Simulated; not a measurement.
# AlAs (triplet): SPW92, PBE, r2SCAN, B97M-V, PBE0, B3LYP, wB97M-V over vertical spin and charge gaps, cc-pVTZ, part 2 of 3

Gaussian basis; cc-pVTZ, all electrons in the functionals. Earlier steps stand in the parts before.

### 14 B97M-V, charge 0, triplet

Input file in.yaml:

```yaml
crystal:
  periodic: [false, false, false]
  atoms:
    - {symbol: Al, position_ang: [0.000000, 0.000000, 0.000000]}
    - {symbol: As, position_ang: [0.000000, 0.000000, 2.305200]}
basis:
  gaussian: {orbitals: cc-pVTZ}
magnetization: {spin_polarized: true, initial_magnetization: 2}
hamiltonian: {xc: {name: B97M-V}}
```

Launch:

```sh
$ dft run in.yaml --threads 1 --pin off --events-out ev --progress --plain --max-ram 2393MiB
```

The program printed (excerpt; [...] marks lines left out):

```text
Functional definition: B97M-V
  name "B97M-V"
  cite "Mardirossian & Head-Gordon, J. Chem. Phys. 142, 074111 (2015) doi:10.1063/1.4907719"
  cite "Becke, J. Chem. Phys. 107, 8554 (1997) doi:10.1063/1.475007"
  cite "Vydrov & Van Voorhis, J. Chem. Phys. 133, 244103 (2010) doi:10.1063/1.3521275"
  # Of w^i u^j: cxij and so on, Table III.
[...]
  gx(w, u) = cx00 + cx01*u + cx02*u^2 + (cx10 + cx11*u)*w
[...]
  gos(w, u) = cos00 + cos01*u + cos03*u^3 + cos10*w + cos32*w^3*u^2
[...]
      + integral(e_c_pw_mod_opposite_spin*gos(b97_w_opposite, b97_u_opposite)) + vv10(b, c)
644 factors; their error is unknown
[...]
mean field -67424.85315267 eV, -2477.8176511539 hartree, gradient 9.8e-6 eV, S^2 2.010899; 6 other end points of the search recorded, 0 dependent functions left out
reference -67424.85319264 eV, -2477.8176526226 hartree; 24, 22 occupied and 53, 55 virtual orbitals, 644 factors
Total energy: -67424.85319264 eV, -2477.8176526226 hartree
```

Run time: 51 s. Hardware: 1 thread of Intel Xeon at 2.50GHz, shared host.

From the report: ⟨S²⟩ of the determinant 2.011 (pure triplet: 2.00).

### 15 B97M-V, charge 0, singlet

Changes to in.yaml since step 14:

```diff
@@ -7,3 +7,3 @@
   gaussian: {orbitals: cc-pVTZ}
-magnetization: {spin_polarized: true, initial_magnetization: 2}
+magnetization: {spin_polarized: true, initial_magnetization: 0}
 hamiltonian: {xc: {name: B97M-V}}
```

Launched as before.

The program printed (excerpt; [...] marks lines left out):

```text
Functional definition: B97M-V
  name "B97M-V"
  cite "Mardirossian & Head-Gordon, J. Chem. Phys. 142, 074111 (2015) doi:10.1063/1.4907719"
  cite "Becke, J. Chem. Phys. 107, 8554 (1997) doi:10.1063/1.475007"
  cite "Vydrov & Van Voorhis, J. Chem. Phys. 133, 244103 (2010) doi:10.1063/1.3521275"
  # Of w^i u^j: cxij and so on, Table III.
[...]
  gx(w, u) = cx00 + cx01*u + cx02*u^2 + (cx10 + cx11*u)*w
[...]
  gos(w, u) = cos00 + cos01*u + cos03*u^3 + cos10*w + cos32*w^3*u^2
[...]
      + integral(e_c_pw_mod_opposite_spin*gos(b97_w_opposite, b97_u_opposite)) + vv10(b, c)
644 factors; their error is unknown
[...]
mean field -67424.68803325 eV, -2477.8115831271 hartree, gradient 3.6e-6 eV, S^2 1.016812; 19 other end points of the search recorded, 0 dependent functions left out
reference -67424.68807274 eV, -2477.8115845783 hartree; 23, 23 occupied and 54, 54 virtual orbitals, 644 factors
Total energy: -67424.68807274 eV, -2477.8115845783 hartree
```

Wall time 1.7 min (1 thread of Intel Xeon at 2.50GHz, shared host); peak memory 0.26 GiB.

From the report: ⟨S²⟩ of the determinant 1.017 (pure singlet: 0.00). The determinant is far from a pure spin state, so its energy mixes those of several spin states (harmless only where they are near-degenerate, as at dissociation).

From charge 0, triplet: +15.9 kJ/mol.

### 16 PBE0, charge 0, triplet

Input file in.yaml:

```yaml
crystal:
  periodic: [false, false, false]
  atoms:
    - {symbol: Al, position_ang: [0.000000, 0.000000, 0.000000]}
    - {symbol: As, position_ang: [0.000000, 0.000000, 2.305200]}
basis:
  gaussian: {orbitals: cc-pVTZ}
magnetization: {spin_polarized: true, initial_magnetization: 2}
hamiltonian: {xc: {name: PBE0}}
output: {orbitals: {seedname: orbitals}}
```

Same command.

The program printed (excerpt; [...] marks lines left out):

```text
Functional definition: PBE0
  name "PBE0"
  cite "Adamo & Barone, J. Chem. Phys. 110, 6158 (1999) doi:10.1063/1.478522"
  cite "Perdew, Burke & Ernzerhof, Phys. Rev. Lett. 77, 3865 (1996) doi:10.1103/PhysRevLett.77.3865"
  parent pbe
[...]
507 factors; integrals over basis functions are off by at most 1.1e-3 eV
[...]
mean field -67427.37552255 eV, -2477.9103465372 hartree, gradient 5.6e-6 eV, S^2 2.013545; 1 other end points of the search recorded, 0 dependent functions left out
reference -67427.37554358 eV, -2477.9103473098 hartree; 24, 22 occupied and 53, 55 virtual orbitals, 507 factors
Total energy: -67427.37554358 eV, -2477.9103473098 hartree
```

Run time: 11 s. Hardware: 1 thread of Intel Xeon at 2.50GHz, shared host.

From the report: ⟨S²⟩ of the determinant 2.014 (pure triplet: 2.00).

### 17 PBE0, charge 0, singlet

Input file in.yaml:

```yaml
crystal:
  periodic: [false, false, false]
  atoms:
    - {symbol: Al, position_ang: [0.000000, 0.000000, 0.000000]}
    - {symbol: As, position_ang: [0.000000, 0.000000, 2.305200]}
basis:
  gaussian: {orbitals: cc-pVTZ}
magnetization: {spin_polarized: true, initial_magnetization: 0}
hamiltonian: {xc: {name: PBE0}}
output: {forces: true, orbitals: {seedname: orbitals}}
```

Same command.

The program printed (excerpt; [...] marks lines left out):

```text
Functional definition: PBE0
  name "PBE0"
  cite "Adamo & Barone, J. Chem. Phys. 110, 6158 (1999) doi:10.1063/1.478522"
  cite "Perdew, Burke & Ernzerhof, Phys. Rev. Lett. 77, 3865 (1996) doi:10.1103/PhysRevLett.77.3865"
  parent pbe
[...]
507 factors; integrals over basis functions are off by at most 1.1e-3 eV
[...]
mean field -67427.22744777 eV, -2477.9049048893 hartree, gradient 8.7e-6 eV, S^2 1.020223; 16 other end points of the search recorded, 0 dependent functions left out
[...]
reference -67427.22746839 eV, -2477.9049056471 hartree; 23, 23 occupied and 54, 54 virtual orbitals, 507 factors
Total energy: -67427.22746839 eV, -2477.9049056471 hartree
Atom 0 at     0.000000     0.000000     0.000000 Å, force    -0.000000     0.000000     0.087761 eV/Å
Atom 1 at     0.000000     0.000000     2.305200 Å, force     0.000000    -0.000000    -0.087761 eV/Å
Dipole moment:    -0.000000    -0.000000    -0.494068 e Å
```

Wall time 48 s (1 thread of Intel Xeon at 2.50GHz, shared host).

From the report: ⟨S²⟩ of the determinant 1.020 (pure singlet: 0.00). The determinant is far from a pure spin state, so its energy mixes those of several spin states (harmless only where they are near-degenerate, as at dissociation).

From charge 0, triplet: +14.3 kJ/mol.

### 18 PBE0, charge 0, quintet

Changes to in.yaml since step 17:

```diff
@@ -7,3 +7,3 @@
   gaussian: {orbitals: cc-pVTZ}
-magnetization: {spin_polarized: true, initial_magnetization: 0}
+magnetization: {spin_polarized: true, initial_magnetization: 4}
 hamiltonian: {xc: {name: PBE0}}
```

The command is unchanged.

The program printed (excerpt; [...] marks lines left out):

```text
Functional definition: PBE0
  name "PBE0"
  cite "Adamo & Barone, J. Chem. Phys. 110, 6158 (1999) doi:10.1063/1.478522"
  cite "Perdew, Burke & Ernzerhof, Phys. Rev. Lett. 77, 3865 (1996) doi:10.1103/PhysRevLett.77.3865"
  parent pbe
[...]
507 factors; integrals over basis functions are off by at most 1.1e-3 eV
[...]
mean field -67425.40346769 eV, -2477.8378748576 hartree, gradient 1.9e-5 eV, S^2 6.005397; 2 other end points of the search recorded, 0 dependent functions left out
[...]
reference -67425.40349121 eV, -2477.8378757221 hartree; 25, 21 occupied and 52, 56 virtual orbitals, 507 factors
Total energy: -67425.40349121 eV, -2477.8378757221 hartree
Atom 0 at     0.000000     0.000000     0.000000 Å, force    -0.000000    -0.000000    -2.521875 eV/Å
Atom 1 at     0.000000     0.000000     2.305200 Å, force     0.000000     0.000000     2.521875 eV/Å
Dipole moment:     0.000000    -0.000000     0.106435 e Å
```

Run time: 13 s. Hardware: 1 thread of Intel Xeon at 2.50GHz, shared host.

From the report: ⟨S²⟩ of the determinant 6.005 (pure quintet: 6.00).

From charge 0, triplet: +190.3 kJ/mol.

### 19 PBE0, charge 1, doublet

Input file in.yaml:

```yaml
crystal:
  periodic: [false, false, false]
  atoms:
    - {symbol: Al, position_ang: [0.000000, 0.000000, 0.000000]}
    - {symbol: As, position_ang: [0.000000, 0.000000, 2.305200]}
basis:
  gaussian: {orbitals: cc-pVTZ}
total_charge: 1
magnetization: {spin_polarized: true, initial_magnetization: 1}
hamiltonian: {xc: {name: PBE0}}
output: {orbitals: {seedname: orbitals}}
```

The command is unchanged.

The program printed (excerpt; [...] marks lines left out):

```text
Functional definition: PBE0
  name "PBE0"
  cite "Adamo & Barone, J. Chem. Phys. 110, 6158 (1999) doi:10.1063/1.478522"
  cite "Perdew, Burke & Ernzerhof, Phys. Rev. Lett. 77, 3865 (1996) doi:10.1103/PhysRevLett.77.3865"
  parent pbe
[...]
507 factors; integrals over basis functions are off by at most 1.1e-3 eV
[...]
mean field -67419.56021042 eV, -2477.6231391137 hartree, gradient 5.5e-6 eV, S^2 1.766698; 5 other end points of the search recorded, 0 dependent functions left out
reference -67419.56023465 eV, -2477.6231400040 hartree; 23, 22 occupied and 54, 55 virtual orbitals, 507 factors
Total energy: -67419.56023465 eV, -2477.6231400040 hartree
```

It took 18 s on 1 thread of Intel Xeon at 2.50GHz, shared host.

From the report: ⟨S²⟩ of the determinant 1.767 (pure doublet: 0.75). The determinant is far from a pure spin state, so its energy mixes those of several spin states (harmless only where they are near-degenerate, as at dissociation).

From charge 0, triplet: +754.1 kJ/mol.

The fields below are evaluated on a grid from the run's orbitals.

Frontier orbitals at PBE0/cc-pVTZ (alpha spin), with the share of their density that lies nearest to each atom:

| orbital | energy (eV) | lies on |
| --- | --- | --- |
| HOMO | -13.23 | As2 88 %; Al1 12 % |
| LUMO | -9.56 | Al1 61 %; As2 39 % |

ELF in a plane through or near 2 of the atoms.

Ten even steps from ' ' (0.00) to '@' (0.99):
```
                                                        
                                  ....                  
        ..::----::......  ......::::::::::..            
      ::++**####++==--::::::::::--==++++==--::..        
    ..==##%%%%%%**++------------==++****++==--::..      
  ..==%%@@@@@@@@##++====++++++++++**######**++==::..    
  ::##@@@@@@@@%%==::::==********++++++**######**==::    
  ++@@@@@@@@@@==..    ..++####++--....::++%%%%%%**--..  
..**@@@@@@@@##::--##**::--####==::++**----##%%%%##==..  
..##@@@@@@@@**..**##%%==--####--==**==**::**%%%%##++..  
..##@@@@@@@@++..##++##++--####--==++--**::**%%%%##++..  
..**@@@@@@@@##::==##**::--####==::++**----##%%%%##==..  
  ++@@@@@@@@@@==........++####++--::::--++%%%%##**--..  
  ::##@@@@@@@@%%==::::==********++++++**######**==::    
  ..==%%@@@@@@@@##++====++++++++++**######**++==::..    
    ..==##%%%%%%##++------------==++****++==--::..      
      ::++**##**++==--::::::::::--==++++==--::..        
        ..::----::......  ......::::::::::..            
                                    ..                  
                                                        
```
The map spans 7.5 Å across and 5.2 Å up, centred on the molecule. Atoms in the plane (x, y in Å): Al1 (-1.2, 0.0), As2 (1.2, 0.0).

On the surface of density 0.002 e/bohr³ the electrostatic potential runs from 4.87 V near As2 to 7.60 V near Al1.

The spin density lies nearest to As2 67 %; Al1 33 % (beta excess).

### 20 PBE0, charge 1, quartet

Changes to in.yaml since step 19:

```diff
@@ -8,3 +8,3 @@
 total_charge: 1
-magnetization: {spin_polarized: true, initial_magnetization: 1}
+magnetization: {spin_polarized: true, initial_magnetization: 3}
 hamiltonian: {xc: {name: PBE0}}
```

Same command.

The program printed (excerpt; [...] marks lines left out):

```text
Functional definition: PBE0
  name "PBE0"
  cite "Adamo & Barone, J. Chem. Phys. 110, 6158 (1999) doi:10.1063/1.478522"
  cite "Perdew, Burke & Ernzerhof, Phys. Rev. Lett. 77, 3865 (1996) doi:10.1103/PhysRevLett.77.3865"
  parent pbe
[...]
507 factors; integrals over basis functions are off by at most 1.1e-3 eV
[...]
mean field -67419.83076665 eV, -2477.6330818717 hartree, gradient 4.3e-5 eV, S^2 3.756952; 0 other end points of the search recorded, 0 dependent functions left out
reference -67419.83079253 eV, -2477.6330828230 hartree; 24, 21 occupied and 53, 56 virtual orbitals, 507 factors
Total energy: -67419.83079253 eV, -2477.6330828230 hartree
```

It took 5.5 s on 1 thread of Intel Xeon at 2.50GHz, shared host.

From the report: ⟨S²⟩ of the determinant 3.757 (pure quartet: 3.75).

From charge 0, triplet: +728.0 kJ/mol.

### 21 B3LYP, charge 0, triplet

Input file in.yaml:

```yaml
crystal:
  periodic: [false, false, false]
  atoms:
    - {symbol: Al, position_ang: [0.000000, 0.000000, 0.000000]}
    - {symbol: As, position_ang: [0.000000, 0.000000, 2.305200]}
basis:
  gaussian: {orbitals: cc-pVTZ}
magnetization: {spin_polarized: true, initial_magnetization: 2}
hamiltonian: {xc: {name: B3LYP}}
```

The command is unchanged.

The program printed (excerpt; [...] marks lines left out):

```text
Functional definition: B3LYP
  name "B3LYP"
  cite "Stephens, Devlin, Chabalowski & Frisch, J. Phys. Chem. 98, 11623 (1994) doi:10.1021/j100096a001"
  cite "Becke, Phys. Rev. A 38, 3098 (1988) doi:10.1103/PhysRevA.38.3098"
  cite "Lee, Yang & Parr, Phys. Rev. B 37, 785 (1988) doi:10.1103/PhysRevB.37.785"
  cite "Vosko, Wilk & Nusair, Can. J. Phys. 58, 1200 (1980) doi:10.1139/p80-159"
[...]
507 factors; integrals over basis functions are off by at most 1.1e-3 eV
[...]
mean field -67439.55849135 eV, -2478.3580623824 hartree, gradient 7.4e-6 eV, S^2 2.008844; 7 other end points of the search recorded, 0 dependent functions left out
reference -67439.55866589 eV, -2478.3580687967 hartree; 24, 22 occupied and 53, 55 virtual orbitals, 507 factors
Total energy: -67439.55866589 eV, -2478.3580687967 hartree
```

Wall time 24 s (1 thread of Intel Xeon at 2.50GHz, shared host).

From the report: ⟨S²⟩ of the determinant 2.009 (pure triplet: 2.00).

### 22 B3LYP, charge 0, singlet

Changes to in.yaml since step 21:

```diff
@@ -7,3 +7,3 @@
   gaussian: {orbitals: cc-pVTZ}
-magnetization: {spin_polarized: true, initial_magnetization: 2}
+magnetization: {spin_polarized: true, initial_magnetization: 0}
 hamiltonian: {xc: {name: B3LYP}}
```

Same command.

The program printed (excerpt; [...] marks lines left out):

```text
Functional definition: B3LYP
  name "B3LYP"
  cite "Stephens, Devlin, Chabalowski & Frisch, J. Phys. Chem. 98, 11623 (1994) doi:10.1021/j100096a001"
  cite "Becke, Phys. Rev. A 38, 3098 (1988) doi:10.1103/PhysRevA.38.3098"
  cite "Lee, Yang & Parr, Phys. Rev. B 37, 785 (1988) doi:10.1103/PhysRevB.37.785"
  cite "Vosko, Wilk & Nusair, Can. J. Phys. 58, 1200 (1980) doi:10.1139/p80-159"
[...]
507 factors; integrals over basis functions are off by at most 1.1e-3 eV
[...]
mean field -67439.42468188 eV, -2478.3531449752 hartree, gradient 5.8e-6 eV, S^2 1.012705; 16 other end points of the search recorded, 0 dependent functions left out
reference -67439.42485609 eV, -2478.3531513772 hartree; 23, 23 occupied and 54, 54 virtual orbitals, 507 factors
Total energy: -67439.42485609 eV, -2478.3531513772 hartree
```

It took 43 s on 1 thread of Intel Xeon at 2.50GHz, shared host.

From the report: ⟨S²⟩ of the determinant 1.013 (pure singlet: 0.00). The determinant is far from a pure spin state, so its energy mixes those of several spin states (harmless only where they are near-degenerate, as at dissociation).

From charge 0, triplet: +12.9 kJ/mol.

### 23 B3LYP, charge 0, quintet

Changes to in.yaml since step 22:

```diff
@@ -7,3 +7,3 @@
   gaussian: {orbitals: cc-pVTZ}
-magnetization: {spin_polarized: true, initial_magnetization: 0}
+magnetization: {spin_polarized: true, initial_magnetization: 4}
 hamiltonian: {xc: {name: B3LYP}}
```

The command is unchanged.

The program printed (excerpt; [...] marks lines left out):

```text
Functional definition: B3LYP
  name "B3LYP"
  cite "Stephens, Devlin, Chabalowski & Frisch, J. Phys. Chem. 98, 11623 (1994) doi:10.1021/j100096a001"
  cite "Becke, Phys. Rev. A 38, 3098 (1988) doi:10.1103/PhysRevA.38.3098"
  cite "Lee, Yang & Parr, Phys. Rev. B 37, 785 (1988) doi:10.1103/PhysRevB.37.785"
  cite "Vosko, Wilk & Nusair, Can. J. Phys. 58, 1200 (1980) doi:10.1139/p80-159"
[...]
507 factors; integrals over basis functions are off by at most 1.1e-3 eV
[...]
mean field -67437.33546088 eV, -2478.2763675197 hartree, gradient 1.2e-5 eV, S^2 6.003958; 2 other end points of the search recorded, 0 dependent functions left out
reference -67437.33563849 eV, -2478.2763740468 hartree; 25, 21 occupied and 52, 56 virtual orbitals, 507 factors
Total energy: -67437.33563849 eV, -2478.2763740468 hartree
```

Wall time 12 s (1 thread of Intel Xeon at 2.50GHz, shared host).

From the report: ⟨S²⟩ of the determinant 6.004 (pure quintet: 6.00).

From charge 0, triplet: +214.5 kJ/mol.

(Part 2 of 3 ends here.)
